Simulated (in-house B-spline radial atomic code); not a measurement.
# Sg⁶³⁺: binding energies from hole states

How much more does a second hole in Sg⁶³⁺ cost because of the first?

Program: in-house B-spline radial atomic code version 1. Level of theory: Dirac-Hartree-Fock, average of configuration, Fermi nucleus, basis-set limit. These are calculated values, not measurements, unless marked.

## Step 1: The system

```
element       : seaborgium (Z = 106)
charge        : +63
electrons     : 43
configuration : [Kr] 4d7
Hamiltonian   : Dirac-Coulomb
nucleus       : Fermi, rms radius 5.967 fm
```

Outer shells as boxes (Hund's rule):

[Kr] 4d7
```
[Kr] core
4d [↑↓][↑↓][↑ ][↑ ][↑ ]
```

The boxes draw the filling by Hund's rule, which heavy ions in jj coupling don't follow; these runs average over all states of the configuration.

Settings of the run:

```ini
Z = 106
electrons = 43.0
configuration = [Kr] 4d7
hamiltonian = dirac
method = hf
spin_polarised = False
nucleus = fermi
rms_radius = 5.966643181944908
mass_number = 269
atomic_mass = 269.128495
speed_of_light = 137.035999084
```

This reference run was done before. Its total energy is -37498.749510 hartree, and its levels are (the highest eight at most):

```tsv
orbital	occupation	energy (eV)	<r> (bohr)
3p3/2	4	-9958.21	0.1291
3d3/2	4	-9266.79	0.1105
3d5/2	6	-8908.51	0.1163
4s1/2	2	-5669.74	0.2377
4p1/2	2	-5450.57	0.2326
4p3/2	4	-4801.94	0.2635
4d3/2	2.8	-4484.20	0.2510
4d5/2	4.2	-4364.90	0.2592
```

Single holes known from earlier runs (ΔSCF): 1s 169690.9 eV, 2p1/2 35694.3 eV, 3p1/2 11913.1 eV, 3d3/2 9255.74 eV, 4p1/2 5448.71 eV, 4p3/2 4800.59 eV, 4d 4411.15 eV.

## Step 2: The 4p3/2 and 4p3/2 holes

In configurations, a minus sign after the shell means j = l − 1/2 and a plus sign j = l + 1/2; the count of electrons follows.

The settings differ from step 1 so:

```diff
@@ -1,4 +1,4 @@
 Z = 106
-electrons = 43.0
-configuration = [Kr] 4d7
+electrons = 41.0
+configuration = 1s2 2s2 2p6 3s2 3p6 3d10 4s2 4p-2 4p+2 4d7
 hamiltonian = dirac
```

Main fields of the result record, rounded:

```text
status: converged
iterations: 8
energy [hartree]: {"total": -37142.71498, "kinetic": 51197.1304645, "nuclear": -94395.37961, "coulomb": 6493.79922878, "exact_exchange": -438.265063262}
breit [hartree]: {"gaunt": 68.3812, "retardation": -6.843231, "frequency_dependence": -1.926952}
qed [hartree]: {"self_energy": 64.93227, "uehling": -20.77392, "wichmann_kroll": 1.266772}
recoil [hartree]: 0.04133479
total_with_corrections [hartree]: -37037.6374987
orbitals [hartree, bohr; first row names the columns]:
  - ["name", "occ", "eps", "<r>"]
  - ["1s1/2", 2.0, -6248.8546, 0.010877]
  - ["2s1/2", 2.0, -1359.6215, 0.044658]
  - ["2p1/2", 2.0, -1322.55, 0.035259]
  - ["2p3/2", 4.0, -1028.8201, 0.047538]
  - ["3s1/2", 2.0, -463.19828, 0.11633]
  - ["3p1/2", 2.0, -446.39367, 0.10814]
  - ["3p3/2", 4.0, -373.75887, 0.12901]
  - ["3d3/2", 4.0, -348.70658, 0.11028]
  - ["3d5/2", 6.0, -335.43287, 0.11608]
  - ["4s1/2", 2.0, -214.55336, 0.23638]
  - ["4p1/2", 2.0, -206.97667, 0.23115]
  - ["4p3/2", 2.0, -182.87499, 0.26155]
  - ["4d3/2", 2.8, -171.32655, 0.24885]
  - ["4d5/2", 4.2, -166.59069, 0.25688]
sum_r [bohr^k]: {"-1": 891.0304, "1": 5.708147, "2": 1.226659}
energy_minus_base [hartree]: 356.03453
energy_minus_base_with_corrections [hartree]: 355.526701
```

It took 0.8 s on 1 thread, shared host.

energy_minus_base is the energy less that of the reference run.

## Step 3: The 4p1/2 and 4d holes

The settings differ from step 2 so:

```diff
@@ -2,3 +2,3 @@
 electrons = 41.0
-configuration = 1s2 2s2 2p6 3s2 3p6 3d10 4s2 4p-2 4p+2 4d7
+configuration = 1s2 2s2 2p6 3s2 3p6 3d10 4s2 4p-1 4p+4 4d6
 hamiltonian = dirac
```

Result record:

```text
status: converged
iterations: 8
energy [hartree]: {"total": -37133.0712124, "kinetic": 51117.5519388, "nuclear": -94286.1125256, "coulomb": 6473.7698524, "exact_exchange": -438.28047788}
breit [hartree]: {"gaunt": 68.27982, "retardation": -6.866069, "frequency_dependence": -2.0089}
qed [hartree]: {"self_energy": 64.95456, "uehling": -20.74327, "wichmann_kroll": 1.264655}
recoil [hartree]: 0.04173298
total_with_corrections [hartree]: -37028.1486849
orbitals [hartree, bohr; first row names the columns]:
  - ["name", "occ", "eps", "<r>"]
  - ["1s1/2", 2.0, -6249.618, 0.010877]
  - ["2s1/2", 2.0, -1360.2891, 0.044656]
  - ["2p1/2", 2.0, -1322.9906, 0.035266]
  - ["2p3/2", 4.0, -1029.5505, 0.047529]
  - ["3s1/2", 2.0, -463.7903, 0.11627]
  - ["3p1/2", 2.0, -446.75449, 0.10822]
  - ["3p3/2", 4.0, -374.40797, 0.12879]
  - ["3d3/2", 4.0, -349.1817, 0.11022]
  - ["3d5/2", 6.0, -335.98385, 0.11603]
  - ["4s1/2", 2.0, -214.99541, 0.23638]
  - ["4p1/2", 1.0, -207.39152, 0.23089]
  - ["4p3/2", 4.0, -182.96797, 0.26152]
  - ["4d3/2", 2.4, -171.34655, 0.24875]
  - ["4d5/2", 3.6, -167.15208, 0.25658]
sum_r [bohr^k]: {"-1": 889.999, "1": 5.743378, "2": 1.24577}
energy_minus_base [hartree]: 365.678298
energy_minus_base_with_corrections [hartree]: 365.015515
```

Run time: 0.8 s. Hardware: 1 thread, shared host.

## Step 4: The 1s and 3p1/2 holes

The settings differ from step 3 so:

```diff
@@ -2,3 +2,3 @@
 electrons = 41.0
-configuration = 1s2 2s2 2p6 3s2 3p6 3d10 4s2 4p-1 4p+4 4d6
+configuration = 1s1 2s2 2p6 3s2 3p-1 3p+4 3d10 4s2 4p6 4d7
 hamiltonian = dirac
```

Result record:

```text
status: converged
iterations: 8
energy [hartree]: {"total": -30812.7983575, "kinetic": 41278.4345857, "nuclear": -77664.4106246, "coulomb": 5910.34734914, "exact_exchange": -337.16966776}
breit [hartree]: {"gaunt": 35.11428, "retardation": -4.539103, "frequency_dependence": -1.122324}
qed [hartree]: {"self_energy": 41.74245, "uehling": -12.94078, "wichmann_kroll": 0.7870697}
recoil [hartree]: 0.03883122
total_with_corrections [hartree]: -30753.7179302
orbitals [hartree, bohr; first row names the columns]:
  - ["name", "occ", "eps", "<r>"]
  - ["1s1/2", 1.0, -6334.991, 0.010858]
  - ["2s1/2", 2.0, -1385.4302, 0.044252]
  - ["2p1/2", 2.0, -1355.9774, 0.034784]
  - ["2p3/2", 4.0, -1051.9213, 0.047032]
  - ["3s1/2", 2.0, -472.21468, 0.115]
  - ["3p1/2", 1.0, -458.00171, 0.10674]
  - ["3p3/2", 4.0, -381.95363, 0.12711]
  - ["3d3/2", 4.0, -356.60608, 0.10856]
  - ["3d5/2", 6.0, -343.22902, 0.11437]
  - ["4s1/2", 2.0, -218.24124, 0.2336]
  - ["4p1/2", 2.0, -210.61808, 0.22752]
  - ["4p3/2", 4.0, -185.55317, 0.25824]
  - ["4d3/2", 2.8, -173.97198, 0.24519]
  - ["4d5/2", 4.2, -169.29345, 0.2533]
sum_r [bohr^k]: {"-1": 733.0013, "1": 6.028216, "2": 1.330879}
energy_minus_base [hartree]: 6685.95115
energy_minus_base_with_corrections [hartree]: 6639.44627
```

It took 0.83 s on 1 thread, shared host.

## Step 5: The 2p1/2 and 3d3/2 holes

The settings differ from step 4 so:

```diff
@@ -2,3 +2,3 @@
 electrons = 41.0
-configuration = 1s1 2s2 2p6 3s2 3p-1 3p+4 3d10 4s2 4p6 4d7
+configuration = 1s2 2s2 2p-1 2p+4 3s2 3p6 3d-3 3d+6 4s2 4p6 4d7
 hamiltonian = dirac
```

Result record:

```text
status: converged
iterations: 8
energy [hartree]: {"total": -35837.867748, "kinetic": 48908.7062061, "nuclear": -90430.7021124, "coulomb": 6085.2536366, "exact_exchange": -401.125478188}
breit [hartree]: {"gaunt": 61.11889, "retardation": -6.262645, "frequency_dependence": -2.064093}
qed [hartree]: {"self_energy": 64.32118, "uehling": -20.49017, "wichmann_kroll": 1.244864}
recoil [hartree]: 0.04425355
total_with_corrections [hartree]: -35739.9554642
orbitals [hartree, bohr; first row names the columns]:
  - ["name", "occ", "eps", "<r>"]
  - ["1s1/2", 2.0, -6281.3832, 0.010867]
  - ["2s1/2", 2.0, -1377.8717, 0.044475]
  - ["2p1/2", 1.0, -1345.633, 0.035208]
  - ["2p3/2", 4.0, -1047.3938, 0.047234]
  - ["3s1/2", 2.0, -471.24737, 0.11528]
  - ["3p1/2", 2.0, -454.3508, 0.10696]
  - ["3p3/2", 4.0, -381.14558, 0.12738]
  - ["3d3/2", 3.0, -356.75442, 0.10751]
  - ["3d5/2", 6.0, -343.29338, 0.11441]
  - ["4s1/2", 2.0, -217.81826, 0.23406]
  - ["4p1/2", 2.0, -209.9099, 0.22854]
  - ["4p3/2", 4.0, -185.26601, 0.25866]
  - ["4d3/2", 2.8, -173.81689, 0.24683]
  - ["4d5/2", 4.2, -169.28847, 0.25336]
sum_r [bohr^k]: {"-1": 853.6231, "1": 6.012871, "2": 1.333097}
energy_minus_base [hartree]: 1660.88176
energy_minus_base_with_corrections [hartree]: 1653.20874
```

It took 0.88 s on 1 thread, shared host.

Radial density 4πr²n(r) and radial functions P(r) = rR(r):

```tsv
r (bohr)	4πr²n	2p3/2	3d5/2	4d5/2
0.000956	48.75	0.0325	0.0001	0.0001
0.00137	71.13	0.0618	0.0003	0.0002
0.00197	99.77	0.1171	0.0008	0.0005
0.00282	131.5	0.2171	0.0022	0.0015
0.00405	160.3	0.3971	0.0059	0.0041
0.00581	175.2	0.7053	0.0159	0.0109
0.00833	168.0	1.2038	0.0414	0.0283
0.0119	146.6	1.9350	0.1032	0.0703
0.0171	140.3	2.8956	0.2482	0.1680
0.0246	169.7	3.8691	0.5559	0.3717
0.0352	191.2	4.3896	1.1118	0.7252
0.0505	165.9	3.9743	1.9399	1.1952
0.0725	172.9	2.6089	2.7795	1.4796
0.104	186.7	1.0931	3.0263	0.9779
0.149	103.3	0.2454	2.2583	-0.5767
0.214	89.21	0.0222	0.9904	-2.1046
0.307	55.95	0.0004	0.2097	-1.9537
0.440	6.278	0.0000	0.0165	-0.7218
0.631	0.07159	0.0000	0.0004	-0.0858
0.905	3.623e-05	0.0000	0.0000	-0.0021
```

On the record's full grid the radial density has clear maxima near r = 0.0058, 0.035, 0.087, 0.21 bohr.

X-ray form factor of the spherical density:

```tsv
sinθ/λ (1/Å)	f (electrons)
0	41.000
0.1	40.902
0.2	40.610
0.3	40.130
0.4	39.474
0.6	37.691
0.8	35.407
1	32.796
1.4	27.299
1.8	22.351
2.5	16.386
4	10.550
6	6.005
```

## Step 6: The 1s and 1s holes

The settings differ from step 5 so:

```diff
@@ -2,3 +2,3 @@
 electrons = 41.0
-configuration = 1s2 2s2 2p-1 2p+4 3s2 3p6 3d-3 3d+6 4s2 4p6 4d7
+configuration = 2s2 2p6 3s2 3p6 3d10 4s2 4p6 4d7
 hamiltonian = dirac
```

Result record:

```text
status: converged
iterations: 8
energy [hartree]: {"total": -24942.7835505, "kinetic": 32266.6086077, "nuclear": -62593.6620394, "coulomb": 5731.46703682, "exact_exchange": -347.197155561}
breit [hartree]: {"gaunt": 22.71354, "retardation": -2.232592, "frequency_dependence": -0.1447757}
qed [hartree]: {"self_energy": 18.5405, "uehling": -5.14234, "wichmann_kroll": 0.3126377}
recoil [hartree]: 0.03609537
total_with_corrections [hartree]: -24908.7004783
orbitals [hartree, bohr; first row names the columns]:
  - ["name", "occ", "eps", "<r>"]
  - ["2s1/2", 2.0, -1401.2896, 0.043947]
  - ["2p1/2", 2.0, -1380.1663, 0.034299]
  - ["2p3/2", 4.0, -1065.2082, 0.046626]
  - ["3s1/2", 2.0, -476.27264, 0.11421]
  - ["3p1/2", 2.0, -462.65735, 0.10538]
  - ["3p3/2", 4.0, -384.82025, 0.12622]
  - ["3d3/2", 4.0, -359.34894, 0.10774]
  - ["3d5/2", 6.0, -344.95589, 0.11366]
  - ["4s1/2", 2.0, -219.29518, 0.23252]
  - ["4p1/2", 2.0, -212.21466, 0.22612]
  - ["4p3/2", 4.0, -186.40434, 0.25707]
  - ["4d3/2", 2.8, -174.58972, 0.24421]
  - ["4d5/2", 4.2, -169.76397, 0.25249]
sum_r [bohr^k]: {"-1": 590.6338, "1": 6.089769, "2": 1.330807}
energy_minus_base [hartree]: 12555.966
energy_minus_base_with_corrections [hartree]: 12484.4637
```

It took 0.74 s on 1 thread, shared host.

## Step 7: What the holes cost

| two holes | ΔSCF (eV) | less the two single holes (eV) |
| --- | --- | --- |
| 4p3/2 and 4p3/2 | 9688.19 | 87.01 |
| 4p1/2 and 4d | 9950.61 | 90.76 |
| 1s and 3p1/2 | 181934.0 | 329.96 |
| 2p1/2 and 3d3/2 | 45194.9 | 244.89 |
| 1s and 1s | 341665.2 | 2283.38 |

**Reading.** Two holes cost more than the sum of each, because the second electron leaves a more charged ion. The excess runs from 87.0 eV (4p3/2 and 4p3/2) to 2283.4 eV (1s and 1s); it tends to be largest where both holes are compact. Two partly filled shells share a symmetry and can mix in the average, which may lower the energy, in these hole states: 2p1/2 and 3d3/2; 3d3/2. Values are for the free ion, measured from the vacuum level.
